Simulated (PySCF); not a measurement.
# Cm, Cm⁺: ionisation energy in ANO-RCC-VTZP

Aim: the ionisation energy of curium from differences of total energies, at each level of theory, and how far each lands from the tabulated value where there is one.

Method: unrestricted determinants in a Gaussian basis, no spin-orbit coupling in the energies. Code: PySCF 2.14.0.

## Step 1: The atom as given

```
Element     : curium (Z = 96)
Basis       : ANO-RCC-VTZP (9s8p6d4f2g1h, 120 functions)
Hamiltonian : scalar relativity by spin-free X2C-1e
State 1     : Cm: [Rn] 5f7 6d1 7s2, high-spin 9D determinant
State 2     : Cm⁺: [Rn] 5f7 7s2, high-spin 8S determinant
Methods     : MN15, BP86
```

The outer shells:

Cm [Rn] 5f7 6d1 7s2
```
[Rn] core
5f [↑ ][↑ ][↑ ][↑ ][↑ ][↑ ][↑ ]
6d [↑ ][  ][  ][  ][  ]
7s [↑↓]
```

Cm+ [Rn] 5f7 7s2
```
[Rn] core
5f [↑ ][↑ ][↑ ][↑ ][↑ ][↑ ][↑ ]
7s [↑↓]
```

The runs were made by one driver on top of PySCF. The scripts below give each run's settings (the driver also hands on starting orbitals that pick excited configurations), and the logs come from the driver's own runs. The driver starts from symmetry-adapted Hartree-Fock orbitals, holds the occupation by maximum overlap and uses a logarithmic radial grid for functionals, so a plain start would take other cycles.

The integrals over 120 functions and the set-up took 2.2 min of CPU time.

## Step 2: Cm, method by method

MN15:

The input, input.py:

```python
from pyscf import gto, scf, dft, mp, cc
import basis_set_exchange as bse
mol = gto.M(atom="Cm 0 0 0", charge=0, spin=8, symmetry="D2h",
            basis=gto.basis.parse(bse.get_basis("ANO-RCC-VTZP", elements=["Cm"], fmt="nwchem")),
            nucmod="G")
mf = dft.UKS(mol, xc="MN15").sfx2c1e()
mf.irrep_nelec = {'Ag': (13, 13), 'B1g': (4, 3), 'B2g': (3, 3), 'B3g': (3, 3), 'Au': (2, 1), 'B1u': (9, 7), 'B2u': (9, 7), 'B3u': (9, 7)}
mf.kernel()
```

What it wrote:

```text
damping factor = 0
level_shift factor = 0
DIIS = <class 'pyscf.scf.diis.CDIIS'>
diis_start_cycle = 1
diis_space = 10
diis_damp = 0
SCF conv_tol = 1e-09
SCF conv_tol_grad = None
number electrons alpha = 52  beta = 44
XC functionals = MN15
    H. S. Yu, X. He, S. L. Li, and D. G. Truhlar.,  Chem. Sci. 7, 5032-5051 (2016)
    H. S. Yu, X. He, S. L. Li, and D. G. Truhlar.,  Chem. Sci. 7, 5032-5051 (2016)
cycle= 1 E= -31254.5782162212  delta_E= -0.064  |g|= 0.219  |ddm|= 0.256
cycle= 2 E= -31254.578324824  delta_E= -0.000109  |g|= 0.177  |ddm|= 0.0702
cycle= 3 E= -31254.5815277075  delta_E= -0.0032  |g|= 0.0392  |ddm|= 0.0512
cycle= 4 E= -31254.5817907947  delta_E= -0.000263  |g|= 0.00155  |ddm|= 0.0152
cycle= 5 E= -31254.5817982625  delta_E= -7.47e-06  |g|= 0.00067  |ddm|= 0.00678
cycle= 6 E= -31254.5818002846  delta_E= -2.02e-06  |g|= 0.000325  |ddm|= 0.00394
cycle= 7 E= -31254.5818010746  delta_E= -7.9e-07  |g|= 8.39e-05  |ddm|= 0.00357
cycle= 8 E= -31254.5818011277  delta_E= -5.32e-08  |g|= 1.79e-05  |ddm|= 0.00106
cycle= 9 E= -31254.5818011287  delta_E= -9.09e-10  |g|= 1.47e-06  |ddm|= 0.000126
converged SCF energy = -31254.5818011287  <S^2> = 20.009187  2S+1 = 9.0020414
```

CPU time 31 s on a shared host, the integrals not counted.

The occupied shells:

| shell | electrons | mean orbital energy (eV) | spread (eV) | rms radius (bohr) |
| --- | --- | --- | --- | --- |
| 1s β | 1 | -128427.2 | 0 | 0.0142 |
| 1s α | 1 | -128427.2 | 0 | 0.0142 |
| 2s β | 1 | -24257.6 | 0 | 0.0580 |
| 2s α | 1 | -24257.5 | 0 | 0.0580 |
| 2p β | 3 | -20080.1 | 0.032 | 0.0551 |
| 2p α | 3 | -20080.1 | 0.051 | 0.0551 |
| 3s β | 1 | -6172.0 | 0 | 0.149 |
| 3s α | 1 | -6171.5 | 0 | 0.149 |
| 3p β | 3 | -5034.5 | 0.056 | 0.154 |
| 3p α | 3 | -5034.0 | 0.039 | 0.154 |
| 3d α | 5 | -4022.0 | 0.067 | 0.141 |
| 3d β | 5 | -4022.0 | 0.063 | 0.141 |
| 4s α | 1 | -1596.1 | 0 | 0.320 |
| 4s β | 1 | -1595.4 | 0 | 0.320 |
| 4p α | 3 | -1226.1 | 0.107 | 0.346 |
| 4p β | 3 | -1225.3 | 0.105 | 0.346 |
| 4d α | 5 | -852.63 | 0.112 | 0.361 |
| 4d β | 5 | -852.06 | 0.128 | 0.361 |
| 4f α | 7 | -471.20 | 0.111 | 0.354 |
| 4f β | 7 | -470.70 | 0.111 | 0.354 |
| 5s β | 1 | -374.53 | 0 | 0.648 |
| 5s α | 1 | -374.26 | 0 | 0.648 |
| 5p α | 3 | -250.79 | 0.168 | 0.731 |
| 5p β | 3 | -250.33 | 0.165 | 0.731 |
| 5d α | 5 | -123.80 | 0.150 | 0.861 |
| 5d β | 5 | -120.93 | 0.233 | 0.861 |
| 6s α | 1 | -61.046 | 0 | 1.42 |
| 6s β | 1 | -57.968 | 0 | 1.42 |
| 6p α | 3 | -29.892 | 0.034 | 1.78 |
| 6p β | 3 | -26.898 | 0.579 | 1.78 |
| 5f α | 7 | -10.635 | 0.135 | 1.35 |
| 7s α | 1 | -5.890 | 0 | 4.11 |
| 7s β | 1 | -5.427 | 0 | 4.11 |
| 6d α | 1 | -3.946 | 0 | 3.19 |

⟨S²⟩ = 20.009, ⟨L²⟩ = 6.08.

Spin-orbit coupling, absent here, splits the open shell strongly.

BP86:

Changes to input.py:

```diff
@@ -5,3 +5,3 @@
             nucmod="G")
-mf = dft.UKS(mol, xc="MN15").sfx2c1e()
+mf = dft.UKS(mol, xc="B88,P86").sfx2c1e()
 mf.irrep_nelec = {'Ag': (13, 13), 'B1g': (4, 3), 'B2g': (3, 3), 'B3g': (3, 3), 'Au': (2, 1), 'B1u': (9, 7), 'B2u': (9, 7), 'B3u': (9, 7)}
```

What it wrote:

```text
damping factor = 0
level_shift factor = 0
DIIS = <class 'pyscf.scf.diis.CDIIS'>
diis_start_cycle = 1
diis_space = 10
diis_damp = 0
SCF conv_tol = 1e-09
SCF conv_tol_grad = None
number electrons alpha = 52  beta = 44
XC functionals = B88,P86
    A. D. Becke.,  Phys. Rev. A 38, 3098 (1988)
    J. P. Perdew.,  Phys. Rev. B 33, 8822 (1986)
cycle= 1 E= -31237.2899103044  delta_E= -0.0295  |g|= 0.123  |ddm|= 0.329
cycle= 2 E= -31237.2887890732  delta_E= 0.00112  |g|= 0.149  |ddm|= 0.127
cycle= 3 E= -31237.2919346049  delta_E= -0.00315  |g|= 0.0198  |ddm|= 0.0555
cycle= 4 E= -31237.2920455881  delta_E= -0.000111  |g|= 0.00241  |ddm|= 0.022
cycle= 5 E= -31237.2920578706  delta_E= -1.23e-05  |g|= 0.000778  |ddm|= 0.0111
cycle= 6 E= -31237.2920633652  delta_E= -5.49e-06  |g|= 0.00023  |ddm|= 0.0129
cycle= 7 E= -31237.2920634655  delta_E= -1e-07  |g|= 4.57e-05  |ddm|= 0.00186
cycle= 8 E= -31237.2920634662  delta_E= -6.66e-10  |g|= 2.09e-06  |ddm|= 3.68e-05
converged SCF energy = -31237.2920634662  <S^2> = 20.0438  2S+1 = 9.0097281
```

It used 13 s of CPU time after the integrals (shared host).

Radial density 4πr²ρ of Cm at BP86, without picture-change correction:

```
r (bohr)  density  spin density
0.000292     12.2         0.000
0.000492     22.7         0.000
0.000827     39.7         0.000
 0.00139     66.4         0.000
 0.00234      102         0.001
 0.00394      138         0.001
 0.00662      153         0.001
  0.0111      134         0.001
  0.0187      126         0.002
  0.0315      180         0.004
  0.0530      170         0.016
  0.0891      167         0.184
   0.150      148         1.055
   0.252      133         1.553
   0.424     66.7         0.067
   0.713     41.2         5.260
    1.20     16.7         5.532
    2.02     5.23         1.542
    3.39     1.16         0.337
    5.71    0.220         0.021
    9.60  0.00408        -0.001
```

## Step 3: Cm⁺

MN15:

The input, input.py:

```python
from pyscf import gto, scf, dft, mp, cc
import basis_set_exchange as bse
mol = gto.M(atom="Cm 0 0 0", charge=1, spin=7, symmetry="D2h",
            basis=gto.basis.parse(bse.get_basis("ANO-RCC-VTZP", elements=["Cm"], fmt="nwchem")),
            nucmod="G")
mf = dft.UKS(mol, xc="MN15").sfx2c1e()
mf.irrep_nelec = {'Ag': (13, 13), 'B1g': (3, 3), 'B2g': (3, 3), 'B3g': (3, 3), 'Au': (2, 1), 'B1u': (9, 7), 'B2u': (9, 7), 'B3u': (9, 7)}
mf.kernel()
```

What it wrote:

```text
damping factor = 0
level_shift factor = 0
DIIS = <class 'pyscf.scf.diis.CDIIS'>
diis_start_cycle = 1
diis_space = 10
diis_damp = 0
SCF conv_tol = 1e-09
SCF conv_tol_grad = None
number electrons alpha = 51  beta = 44
XC functionals = MN15
    H. S. Yu, X. He, S. L. Li, and D. G. Truhlar.,  Chem. Sci. 7, 5032-5051 (2016)
    H. S. Yu, X. He, S. L. Li, and D. G. Truhlar.,  Chem. Sci. 7, 5032-5051 (2016)
cycle= 1 E= -31254.368874651  delta_E= -0.0607  |g|= 0.219  |ddm|= 0.195
cycle= 2 E= -31254.3691358829  delta_E= -0.000261  |g|= 0.173  |ddm|= 0.0657
cycle= 3 E= -31254.3721508236  delta_E= -0.00301  |g|= 0.0333  |ddm|= 0.0444
cycle= 4 E= -31254.3723194037  delta_E= -0.000169  |g|= 0.000961  |ddm|= 0.0103
cycle= 5 E= -31254.3723207339  delta_E= -1.33e-06  |g|= 0.000238  |ddm|= 0.00227
cycle= 6 E= -31254.3723207693  delta_E= -3.53e-08  |g|= 4.28e-05  |ddm|= 0.000365
cycle= 7 E= -31254.3723207705  delta_E= -1.2e-09  |g|= 1.11e-06  |ddm|= 7.24e-05
cycle= 8 E= -31254.3723207705  delta_E=    0  |g|= 1.5e-07  |ddm|= 3.65e-06
converged SCF energy = -31254.3723207705  <S^2> = 15.752961  2S+1 = 8.0007402
```

CPU time 28 s on a shared host, the integrals not counted.

Orbital energies by shell (radii are means over both spins):

```
shell  electrons  mean orbital energy (eV)  spread (eV)  rms radius (bohr)
 1s α          1                 -128435.4            0             0.0142
 1s β          1                 -128435.4            0             0.0142
 2s β          1                  -24265.8            0             0.0580
 2s α          1                  -24265.7            0             0.0580
 2p β          3                  -20088.3            0             0.0551
 2p α          3                  -20088.3            0             0.0551
 3s β          1                   -6180.1            0              0.149
 3s α          1                   -6179.6            0              0.149
 3p β          3                   -5042.6            0              0.154
 3p α          3                   -5042.1            0              0.154
 3d α          5                   -4030.2            0              0.141
 3d β          5                   -4030.2            0              0.141
 4s α          1                   -1604.2            0              0.320
 4s β          1                   -1603.5            0              0.320
 4p α          3                   -1234.2            0              0.346
 4p β          3                   -1233.5            0              0.346
 4d α          5                   -860.74            0              0.361
 4d β          5                   -860.18            0              0.361
 4f α          7                   -479.31            0              0.354
 4f β          7                   -478.81            0              0.354
 5s β          1                   -382.65            0              0.648
 5s α          1                   -382.40            0              0.648
 5p α          3                   -258.92            0              0.731
 5p β          3                   -258.45            0              0.731
 5d α          5                   -131.94            0              0.861
 5d β          5                   -129.06            0              0.861
 6s α          1                   -69.224            0               1.42
 6s β          1                   -66.315            0               1.42
 6p α          3                   -37.802            0               1.77
 6p β          3                   -35.174            0               1.77
 5f α          7                   -18.732            0               1.33
 7s α          1                   -12.247            0               3.69
 7s β          1                   -11.826            0               3.69
```

⟨S²⟩ = 15.753, ⟨L²⟩ = 0.00.

The p, d and f levels are scalar averages; spin-orbit coupling splits them strongly at this Z.

BP86:

Changes to input.py:

```diff
@@ -5,3 +5,3 @@
             nucmod="G")
-mf = dft.UKS(mol, xc="MN15").sfx2c1e()
+mf = dft.UKS(mol, xc="B88,P86").sfx2c1e()
 mf.irrep_nelec = {'Ag': (13, 13), 'B1g': (3, 3), 'B2g': (3, 3), 'B3g': (3, 3), 'Au': (2, 1), 'B1u': (9, 7), 'B2u': (9, 7), 'B3u': (9, 7)}
```

What it wrote:

```text
damping factor = 0
level_shift factor = 0
DIIS = <class 'pyscf.scf.diis.CDIIS'>
diis_start_cycle = 1
diis_space = 10
diis_damp = 0
SCF conv_tol = 1e-09
SCF conv_tol_grad = None
number electrons alpha = 51  beta = 44
XC functionals = B88,P86
    A. D. Becke.,  Phys. Rev. A 38, 3098 (1988)
    J. P. Perdew.,  Phys. Rev. B 33, 8822 (1986)
cycle= 1 E= -31237.0736168281  delta_E= -0.0276  |g|= 0.121  |ddm|= 0.225
cycle= 2 E= -31237.0724292101  delta_E= 0.00119  |g|= 0.141  |ddm|= 0.0599
cycle= 3 E= -31237.0750023883  delta_E= -0.00257  |g|= 0.0138  |ddm|= 0.0415
cycle= 4 E= -31237.0750356895  delta_E= -3.33e-05  |g|= 0.000774  |ddm|= 0.00509
cycle= 5 E= -31237.0750358414  delta_E= -1.52e-07  |g|= 0.000107  |ddm|= 0.000438
cycle= 6 E= -31237.0750358442  delta_E= -2.76e-09  |g|= 2.23e-06  |ddm|= 5.42e-05
cycle= 7 E= -31237.0750358442  delta_E= -2.18e-11  |g|= 4.56e-08  |ddm|= 2.12e-06
converged SCF energy = -31237.0750358442  <S^2> = 15.755352  2S+1 = 8.0013378
```

CPU time 11 s on a shared host, the integrals not counted.

Radial density 4πr²ρ of Cm⁺ at BP86, without picture-change correction:

```
r (bohr)   density  spin density
0.000292      12.2         0.000
0.000492      22.7         0.000
0.000827      39.7         0.000
 0.00139      66.4         0.000
 0.00234       102         0.001
 0.00394       138         0.001
 0.00662       153         0.001
  0.0111       134         0.001
  0.0187       126         0.002
  0.0315       180         0.003
  0.0530       170         0.007
  0.0891       167         0.172
   0.150       148         1.063
   0.252       133         1.538
   0.424      66.7         0.064
   0.713      41.2         5.244
    1.20      16.8         5.541
    2.02      4.88         1.144
    3.39     0.965         0.056
    5.71     0.111        -0.008
    9.60  0.000152         0.000
```

## Step 4: The energy differences

Ionisation energy: Cm [Rn] 5f7 6d1 7s2 (9D) → Cm⁺ [Rn] 5f7 7s2 (8S).

```csv
method,value (eV),less the reference (eV),"CPU time, both states (s)"
UHF,5.131,-0.861,
MN15,5.700,-0.292,60
BP86,5.906,-0.087,24
```

Reference: 5.992 eV (measured; NIST Atomic Spectra Database, ionization energies). The reference lies between the lowest fine-structure levels, while these numbers refer to the centres of the terms.

The runs at UHF are not shown; their differences are listed all the same. Times are CPU seconds on a shared host without the integrals; correlated rows include their Hartree-Fock run, whose time holds the symmetry-adapted start and any spin-orbit constants, while functionals begin from orbitals already made.

## Step 5: Outcome

```
             quantity                                      value
ionisation energy, Cm  UHF 5.131, BP86 5.906 eV; reference 5.992
```

What this shows: The methods span 0.775 eV, from UHF (5.131) to BP86 (5.906). The reference is uncertain or not like for like (spin-orbit coupling or other relativistic terms), so no ranking of close methods is drawn. All values hold for this basis alone; no basis-set limit was taken.
